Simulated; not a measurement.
**Si13C13 zinc blende bond sphere (C13H30Si13): one molecule under many settings**

How do the results and run time of Si13C13 zinc blende bond sphere (C13H30Si13) respond when the settings are drawn wide?

Computed with an electronic-structure code, Gaussian basis. Level: the settings change from run to run.

### 1 The geometry

An earlier PBE-D4/def2-SVP relaxation fixed the geometry.

56 atoms, charge 0, spin multiplicity 1.

Atoms are counted from 1 here; the program's logs count them from 0.

Bond lengths: Si1–C14 1.903 Å, Si1–C15 1.903 Å, Si1–C17 1.905 Å, Si1–H27 1.511 Å, Si2–C14 1.903 Å, Si2–C16 1.895 Å, Si2–C18 1.900 Å, Si2–H28 1.511 Å, Si3–C14 1.897 Å, Si3–C19 1.897 Å, Si3–H29 1.509 Å, Si3–H30 1.510 Å, Si4–C17 1.905 Å, Si4–C19 1.903 Å, Si4–C20 1.903 Å, Si4–H31 1.511 Å, Si5–C18 1.900 Å, Si5–C19 1.903 Å and more. Angles: C14–Si1–C15 111.0°, C14–Si1–C17 108.9°, C14–Si1–H27 109.3°, C15–Si1–C17 108.9°, C15–Si1–H27 109.3°, C17–Si1–H27 109.4°, C14–Si2–C16 109.7°, C14–Si2–C18 107.0°, C14–Si2–H28 109.8°, C16–Si2–C18 109.9°, C16–Si2–H28 110.4°, C18–Si2–H28 110.0°, C14–Si3–C19 107.5°, C14–Si3–H29 110.4°, C14–Si3–H30 110.4°, C19–Si3–H29 110.4°, C19–Si3–H30 110.4°, H29–Si3–H30 107.7° and more.

Geometry (Å):

```
Si   -1.63408   -1.63215   -0.57253
Si   -1.64316    0.56769   -2.78035
Si   -3.85049    0.56499   -0.56019
Si   -1.63116    0.57549    1.63404
Si   -1.64021    2.78222   -0.56693
Si    0.56463   -1.64202   -2.78165
Si    0.56051   -3.85078   -0.56247
Si    0.57503   -1.63280    1.63286
Si    2.78019   -1.64254   -0.56964
Si    0.56404    0.56390   -0.56493
Si    0.57048    2.78170    1.63988
Si    2.78313    0.56680    1.63854
Si    0.56644    0.56367    3.84980
C    -2.72989   -0.50992   -1.64995
C    -0.51351   -2.72832   -1.65125
C    -0.54309   -0.54041   -3.85358
C    -0.54025   -0.54020    0.54119
C    -0.56545    1.64919   -1.64928
C    -2.72702    1.65380    0.51269
C    -0.50770    1.65325    2.72821
C    -0.53733    3.85455    0.53924
C     1.64764   -0.56589   -1.65059
C     1.65156   -2.72912    0.51017
C     1.65453   -0.51098    2.72718
C     3.85425   -0.54155    0.53670
C     1.65057    1.64870    0.56286
H    -2.51160   -2.50923    0.28996
H    -2.51686    1.44168   -3.65030
H    -4.72971   -0.30185    0.30819
H    -4.75272    1.42142   -1.41584
H    -2.50872   -0.28535    2.51271
H    -2.51395    3.65287   -1.44018
H     1.43754   -2.51629   -3.65211
H    -0.30718   -4.72873    0.30633
H     1.41511   -4.75424   -1.41864
H    -0.28606   -2.51002    2.51163
H     3.64930   -2.51652   -1.44421
H     1.44565    3.65144    2.51260
H     3.65465    1.44062    2.51086
H    -0.30114   -0.30361    4.72938
H     1.42335    1.41922    4.75165
H    -3.37190   -1.16199   -2.28558
H    -1.16666   -3.36913   -2.28698
H    -1.17740   -1.17370   -4.51187
H     0.08792    0.09057   -4.51734
H     0.08704    2.28785   -2.28917
H    -3.36733    2.29064    1.16527
H    -1.15916    2.29015    3.36958
H    -1.17000    4.51389    1.17307
H     0.09365    4.51729   -0.09281
H     2.28666    0.08642   -2.29029
H     2.28835   -3.37032    1.16189
H     2.29141   -1.16317    3.36780
H     4.51285   -1.17546    1.17008
H     4.51770    0.08899   -0.09502
H     2.28957    2.28724   -0.09062
```

### 2 RPA/6-31G*

Options: charge -1, multiplicity 2, density fitting with def2-universal-jkfit, finite nuclei, a point charge of 1.00 e beside it.

Contents of in.yaml:

```yaml
crystal:
  periodic: [false, false, false]
  atoms:
    - {symbol: Si, position_ang: [-1.634083, -1.632148, -0.572531]}
    - {symbol: Si, position_ang: [-1.643159, 0.567693, -2.780352]}
    - {symbol: Si, position_ang: [-3.850494, 0.564987, -0.560194]}
    - {symbol: Si, position_ang: [-1.631163, 0.575495, 1.634037]}
    - {symbol: Si, position_ang: [-1.640212, 2.782221, -0.566932]}
    - {symbol: Si, position_ang: [0.564630, -1.642020, -2.781647]}
    - {symbol: Si, position_ang: [0.560513, -3.850782, -0.562475]}
    - {symbol: Si, position_ang: [0.575026, -1.632796, 1.632861]}
    - {symbol: Si, position_ang: [2.780192, -1.642540, -0.569643]}
    - {symbol: Si, position_ang: [0.564041, 0.563905, -0.564932]}
    - {symbol: Si, position_ang: [0.570480, 2.781702, 1.639877]}
    - {symbol: Si, position_ang: [2.783129, 0.566804, 1.638537]}
    - {symbol: Si, position_ang: [0.566441, 0.563666, 3.849798]}
    - {symbol: C, position_ang: [-2.729894, -0.509924, -1.649952]}
    - {symbol: C, position_ang: [-0.513511, -2.728320, -1.651253]}
    - {symbol: C, position_ang: [-0.543088, -0.540406, -3.853585]}
    - {symbol: C, position_ang: [-0.540251, -0.540201, 0.541192]}
    - {symbol: C, position_ang: [-0.565448, 1.649191, -1.649280]}
    - {symbol: C, position_ang: [-2.727024, 1.653805, 0.512694]}
    - {symbol: C, position_ang: [-0.507698, 1.653255, 2.728207]}
    - {symbol: C, position_ang: [-0.537329, 3.854551, 0.539237]}
    - {symbol: C, position_ang: [1.647641, -0.565891, -1.650588]}
    - {symbol: C, position_ang: [1.651560, -2.729122, 0.510168]}
    - {symbol: C, position_ang: [1.654534, -0.510976, 2.727183]}
    - {symbol: C, position_ang: [3.854248, -0.541553, 0.536697]}
    - {symbol: C, position_ang: [1.650566, 1.648702, 0.562862]}
    - {symbol: H, position_ang: [-2.511605, -2.509227, 0.289961]}
    - {symbol: H, position_ang: [-2.516862, 1.441676, -3.650296]}
    - {symbol: H, position_ang: [-4.729705, -0.301847, 0.308187]}
    - {symbol: H, position_ang: [-4.752717, 1.421415, -1.415841]}
    - {symbol: H, position_ang: [-2.508716, -0.285349, 2.512709]}
    - {symbol: H, position_ang: [-2.513951, 3.652874, -1.440184]}
    - {symbol: H, position_ang: [1.437536, -2.516292, -3.652115]}
    - {symbol: H, position_ang: [-0.307179, -4.728728, 0.306330]}
    - {symbol: H, position_ang: [1.415111, -4.754242, -1.418637]}
    - {symbol: H, position_ang: [-0.286056, -2.510020, 2.511626]}
    - {symbol: H, position_ang: [3.649297, -2.516518, -1.444211]}
    - {symbol: H, position_ang: [1.445650, 3.651435, 2.512599]}
    - {symbol: H, position_ang: [3.654648, 1.440620, 2.510859]}
    - {symbol: H, position_ang: [-0.301137, -0.303612, 4.729377]}
    - {symbol: H, position_ang: [1.423349, 1.419221, 4.751654]}
    - {symbol: H, position_ang: [-3.371901, -1.161994, -2.285580]}
    - {symbol: H, position_ang: [-1.166660, -3.369129, -2.286982]}
    - {symbol: H, position_ang: [-1.177400, -1.173696, -4.511865]}
    - {symbol: H, position_ang: [0.087919, 0.090568, -4.517344]}
    - {symbol: H, position_ang: [0.087041, 2.287849, -2.289169]}
    - {symbol: H, position_ang: [-3.367329, 2.290640, 1.165271]}
    - {symbol: H, position_ang: [-1.159160, 2.290147, 3.369580]}
    - {symbol: H, position_ang: [-1.170002, 4.513893, 1.173067]}
    - {symbol: H, position_ang: [0.093652, 4.517292, -0.092815]}
    - {symbol: H, position_ang: [2.286655, 0.086419, -2.290295]}
    - {symbol: H, position_ang: [2.288346, -3.370319, 1.161888]}
    - {symbol: H, position_ang: [2.291413, -1.163167, 3.367801]}
    - {symbol: H, position_ang: [4.512850, -1.175465, 1.170076]}
    - {symbol: H, position_ang: [4.517699, 0.088988, -0.095023]}
    - {symbol: H, position_ang: [2.289566, 2.287238, -0.090616]}
basis:
  gaussian: {orbitals: "6-31G*", fitting: {mean_field: def2-universal-jkfit}, nuclear_model: gaussian, point_charges: [{charge: 1.00, position_ang: [7.175, -0.142, 0.380]}]}
total_charge: -1
magnetization: {spin_polarized: true, initial_magnetization: 1}
hamiltonian: {xc: {name: PBE0}}
correlation: {method: rpa}
scf: {omitted_lower_state_checks: [starts]}
```

Launch:

```sh
dft run in.yaml --threads 2 --pin off --events-out ev --progress --plain --max-ram 32768MiB --backend cuda --devices 0, --max-vram 18GiB
```

The program printed:

```text
Functional definition: PBE0
  name "PBE0"
  cite "Adamo & Barone, J. Chem. Phys. 110, 6158 (1999) doi:10.1063/1.478522"
  cite "Perdew, Burke & Ernzerhof, Phys. Rev. Lett. 77, 3865 (1996) doi:10.1103/PhysRevLett.77.3865"
  parent pbe
  parameter a = 0.25
  parameter kappa = 0.804
  parameter beta = 0.06672455060314922
  exchange = (1 - a)*pbe_x(kappa = kappa, mu = beta*pi^2/3) + a*exact_x
  correlation = pbe_c(beta = beta)
these checks for a lower state are left out or cut short: starts
3179 factors; integrals over basis functions are off by at most 6.4e-2 eV
mean field evaluation 1: about -116295.4186 eV, gradient 8.3e1 eV
mean field evaluation 2: about -116295.4119 eV, gradient 8.3e1 eV
mean field evaluation 4: about -116323.6566 eV, gradient 2.5e1 eV
mean field evaluation 8: about -116327.1610 eV, gradient 4.4e-1 eV
mean field evaluation 16: about -116327.1670 eV, gradient 1.9e-2 eV
mean field evaluation 32: about -116327.1673 eV, gradient 1.7e-4 eV
mean field -116327.16728019 eV, -4274.9445481610 hartree, gradient 5.9e-6 eV, S^2 0.751933; 0 other end points of the search recorded, 0 dependent functions left out
78 core orbitals not correlated: weight in the atoms' cores, before any rotation towards them, 1.000 or more for the frozen orbitals, at most 0.000 for the correlated occupied ones
reference -116080.76529316 eV, -4265.8894421549 hartree; 68, 67 occupied and 356, 357 virtual orbitals, 3179 factors
Total energy: -116194.96669611 eV, -4270.0862663049 hartree
Checks for a lower state left out: starts
```

It took 21 s on 1 × H100 (card shared with other runs) with 2 threads of AMD EPYC 7R13, shared host; peak host memory 3.6 GiB.

⟨S²⟩ 0.752.

### 3 PBE0/6-31G*

This run has density fitting with def2-universal-jkfit.

in.yaml, as its differences from that of step 2:

```diff
@@ -60,7 +60,4 @@
 basis:
-  gaussian: {orbitals: "6-31G*", fitting: {mean_field: def2-universal-jkfit}, nuclear_model: gaussian, point_charges: [{charge: 1.00, position_ang: [7.175, -0.142, 0.380]}]}
-total_charge: -1
-magnetization: {spin_polarized: true, initial_magnetization: 1}
+  gaussian: {orbitals: "6-31G*", fitting: {mean_field: def2-universal-jkfit}}
 hamiltonian: {xc: {name: PBE0}}
-correlation: {method: rpa}
 scf: {omitted_lower_state_checks: [starts]}
```

Launched as before.

The program printed:

```text
Functional definition: PBE0
  name "PBE0"
  cite "Adamo & Barone, J. Chem. Phys. 110, 6158 (1999) doi:10.1063/1.478522"
  cite "Perdew, Burke & Ernzerhof, Phys. Rev. Lett. 77, 3865 (1996) doi:10.1103/PhysRevLett.77.3865"
  parent pbe
  parameter a = 0.25
  parameter kappa = 0.804
  parameter beta = 0.06672455060314922
  exchange = (1 - a)*pbe_x(kappa = kappa, mu = beta*pi^2/3) + a*exact_x
  correlation = pbe_c(beta = beta)
these checks for a lower state are left out or cut short: starts
3179 factors; integrals over basis functions are off by at most 6.4e-2 eV
mean field evaluation 1: about -116288.5303 eV, gradient 1.3e2 eV
mean field evaluation 2: about -116250.0866 eV, gradient 1.7e2 eV
mean field evaluation 4: about -116325.5425 eV, gradient 8.0e0 eV
mean field evaluation 8: about -116325.7132 eV, gradient 5.2e-1 eV
mean field evaluation 16: about -116325.7140 eV, gradient 9.4e-5 eV
mean field -116325.71397063 eV, -4274.8911400199 hartree, gradient 2.6e-5 eV, S^2 0.000000; 0 other end points of the search recorded, 0 dependent functions left out
reference -116325.71402737 eV, -4274.8911421050 hartree; 145, 145 occupied and 357, 357 virtual orbitals, 3179 factors
Total energy: -116325.71402737 eV, -4274.8911421050 hartree
Checks for a lower state left out: starts
```

It took 13 s on 1 × H100 (card shared with other runs) with 2 threads of AMD EPYC 7R13, shared host; peak host memory 1 GiB.

[end of part 1 of 2]
